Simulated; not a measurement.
# In2O3: Ga on a In site

Aim: put Ga on a In site into a supercell of In2O3 (R-3c host), relax it, and see where its spin, its levels and any extra charge sit.

Method: DFT PBE, scalar-relativistic, plane waves, PAW.

### 1 The system as given

The structure is trigonal, space group R-3c (No. 167). Conventional cell: a = 5.487 Å, b = 5.487 Å, c = 14.510 Å, α = 90.00°, β = 90.00°, γ = 120.00°. Around In (site symmetry 3) lie 6 O at 2.12 to 2.26 Å. O (site symmetry 2) is surrounded by 4 In at 2.12 to 2.26 Å.

Structure file:

```
In O
1.0
    -5.48700   -3.16792    4.83667
     5.48700   -3.16792    4.83667
     0.00000    6.33584    4.83667
In O
16 24
Direct
  0.35731 0.35731 0.35731
  0.85731 0.85731 0.35731
  0.85731 0.35731 0.85731
  0.35731 0.85731 0.85731
  0.14269 0.14269 0.14269
  0.64269 0.64269 0.14269
  0.64269 0.14269 0.64269
  0.14269 0.64269 0.64269
  0.64269 0.64269 0.64269
  0.14269 0.14269 0.64269
  0.14269 0.64269 0.14269
  0.64269 0.14269 0.14269
  0.85731 0.85731 0.85731
  0.35731 0.35731 0.85731
  0.35731 0.85731 0.35731
  0.85731 0.35731 0.35731
  0.60100 0.39900 0.75000
  0.10100 0.89900 0.75000
  0.10100 0.39900 0.25000
  0.60100 0.89900 0.25000
  0.75000 0.60100 0.39900
  0.25000 0.10100 0.39900
  0.25000 0.60100 0.89900
  0.75000 0.10100 0.89900
  0.39900 0.75000 0.60100
  0.89900 0.25000 0.60100
  0.89900 0.75000 0.10100
  0.39900 0.25000 0.10100
  0.39900 0.60100 0.25000
  0.89900 0.10100 0.25000
  0.89900 0.60100 0.75000
  0.39900 0.10100 0.75000
  0.25000 0.39900 0.60100
  0.75000 0.89900 0.60100
  0.75000 0.39900 0.10100
  0.25000 0.89900 0.10100
  0.60100 0.25000 0.39900
  0.10100 0.75000 0.39900
  0.10100 0.25000 0.89900
  0.60100 0.75000 0.89900
```

The runs take a perfect supercell of 40 atoms; the defect goes to fractional position (0.357, 0.357, 0.357).

### 2 The perfect supercell

The input, input.yaml:

```yaml
crystal:
  lattice:
    - [-5.487, -3.167921, 4.836667]
    - [5.487, -3.167921, 4.836667]
    - [0.0, 6.335842, 4.836667]
  atoms:
    - { symbol: In, position: [0.35731, 0.35731, 0.35731] }
    - { symbol: In, position: [0.85731, 0.85731, 0.35731] }
    - { symbol: In, position: [0.85731, 0.35731, 0.85731] }
    - { symbol: In, position: [0.35731, 0.85731, 0.85731] }
    - { symbol: In, position: [0.14269, 0.14269, 0.14269] }
    - { symbol: In, position: [0.64269, 0.64269, 0.14269] }
    - { symbol: In, position: [0.64269, 0.14269, 0.64269] }
    - { symbol: In, position: [0.14269, 0.64269, 0.64269] }
    - { symbol: In, position: [0.64269, 0.64269, 0.64269] }
    - { symbol: In, position: [0.14269, 0.14269, 0.64269] }
    - { symbol: In, position: [0.14269, 0.64269, 0.14269] }
    - { symbol: In, position: [0.64269, 0.14269, 0.14269] }
    - { symbol: In, position: [0.85731, 0.85731, 0.85731] }
    - { symbol: In, position: [0.35731, 0.35731, 0.85731] }
    - { symbol: In, position: [0.35731, 0.85731, 0.35731] }
    - { symbol: In, position: [0.85731, 0.35731, 0.35731] }
    - { symbol: O, position: [0.601, 0.399, 0.75] }
    - { symbol: O, position: [0.101, 0.899, 0.75] }
    - { symbol: O, position: [0.101, 0.399, 0.25] }
    - { symbol: O, position: [0.601, 0.899, 0.25] }
    - { symbol: O, position: [0.75, 0.601, 0.399] }
    - { symbol: O, position: [0.25, 0.101, 0.399] }
    - { symbol: O, position: [0.25, 0.601, 0.899] }
    - { symbol: O, position: [0.75, 0.101, 0.899] }
    - { symbol: O, position: [0.399, 0.75, 0.601] }
    - { symbol: O, position: [0.899, 0.25, 0.601] }
    - { symbol: O, position: [0.899, 0.75, 0.101] }
    - { symbol: O, position: [0.399, 0.25, 0.101] }
    - { symbol: O, position: [0.399, 0.601, 0.25] }
    - { symbol: O, position: [0.899, 0.101, 0.25] }
    - { symbol: O, position: [0.899, 0.601, 0.75] }
    - { symbol: O, position: [0.399, 0.101, 0.75] }
    - { symbol: O, position: [0.25, 0.399, 0.601] }
    - { symbol: O, position: [0.75, 0.899, 0.601] }
    - { symbol: O, position: [0.75, 0.399, 0.101] }
    - { symbol: O, position: [0.25, 0.899, 0.101] }
    - { symbol: O, position: [0.601, 0.25, 0.399] }
    - { symbol: O, position: [0.101, 0.75, 0.399] }
    - { symbol: O, position: [0.101, 0.25, 0.899] }
    - { symbol: O, position: [0.601, 0.75, 0.899] }
basis:
  ecutwfc: 420
  fft_grid_basis: typed
kpoints:
  mp_grid: { grid: [3, 3, 3] }
hamiltonian:
  xc: pbe
  pseudopotentials: { kind: paw }
scf:
  occupations: { method: gaussian, width: 0.05 }
output:
  forces: true
  stress: false
  eigenvalues: true
  bader: false
  write_density: true
  volumetric_format: npy
```

Command:

```bash
$ dft run input.yaml --threads 4 --pin off --max-ram 10240MiB --backend cpu --events-out ev --progress --plain --runs-dir out
```

The log of the run, cut to the lines that bear on the results:

```text
Warning: RAYON_NUM_THREADS=4 ignored (pool sized by the plan → 4); use --threads N
[...]
Pseudopotentials: kind: paw
Pseudopotential: In, paw, valence charge 13, recommended cutoff 420 eV (normal), In.paw
Pseudopotential: O, paw, valence charge 6, recommended cutoff 420 eV (normal), O.paw
Functional definition: PBE
[...]
Crystal: 40 atoms, lattice volume = 504.437 Å³
Basis set: ecut = 420 eV, 9899 PW (Γ), exchange–correlation on 108×108×108 points (8 copies of the dense FFT grid, shifted against one another)
Bands: 216, of which v1, the nominal top of the filled ones, is band 176 counted from 1 (175 counted from 0)
Symmetry: 48 space group operations
Space group: R-3c (ITA 167), of the structure as read, at distance tolerance 8.0e-5 Å
[...]
SCF iter   6: F=-103185.182030 eV  HF=-103185.182030 eV  |F-HF|=3.65e-8  |Δ(HF+E_count)|=   3.56e-7  Δρ=2.01e-6  dr2=1.98e-8  ethr=2.84e-11  ⟨swp⟩=9.7  Hψ=5344  notcnv=0
[...]
SCF converged after 6 iterations
Free energy (F): -103185.182030 eV
[...]
E sigma→0 (E₀):  -103185.182030 eV
Fermi energy:    9.648022 eV
[...]
--- Forces (eV/Å), atoms counted from 1 ---
  atom   1  In     0.00000000    -0.00000000     0.01971586
  atom   2  In     0.00000000    -0.00000000     0.01971586
  atom   3  In     0.00000000    -0.00000000     0.01971586
  atom   4  In     0.00000000    -0.00000000     0.01971586
  atom   5  In    -0.00000000    -0.00000000    -0.01971586
  atom   6  In    -0.00000000    -0.00000000    -0.01971586
  atom   7  In    -0.00000000    -0.00000000    -0.01971586
  atom   8  In    -0.00000000    -0.00000000    -0.01971586
[...]
--- Band table (eV; the first three rows and the last of 6) ---
[...]
```

It took 8.5 s on 4 threads of Arm Neoverse V2, shared host; peak memory 2.5 GiB.

(Part 1 of 4 ends here.)
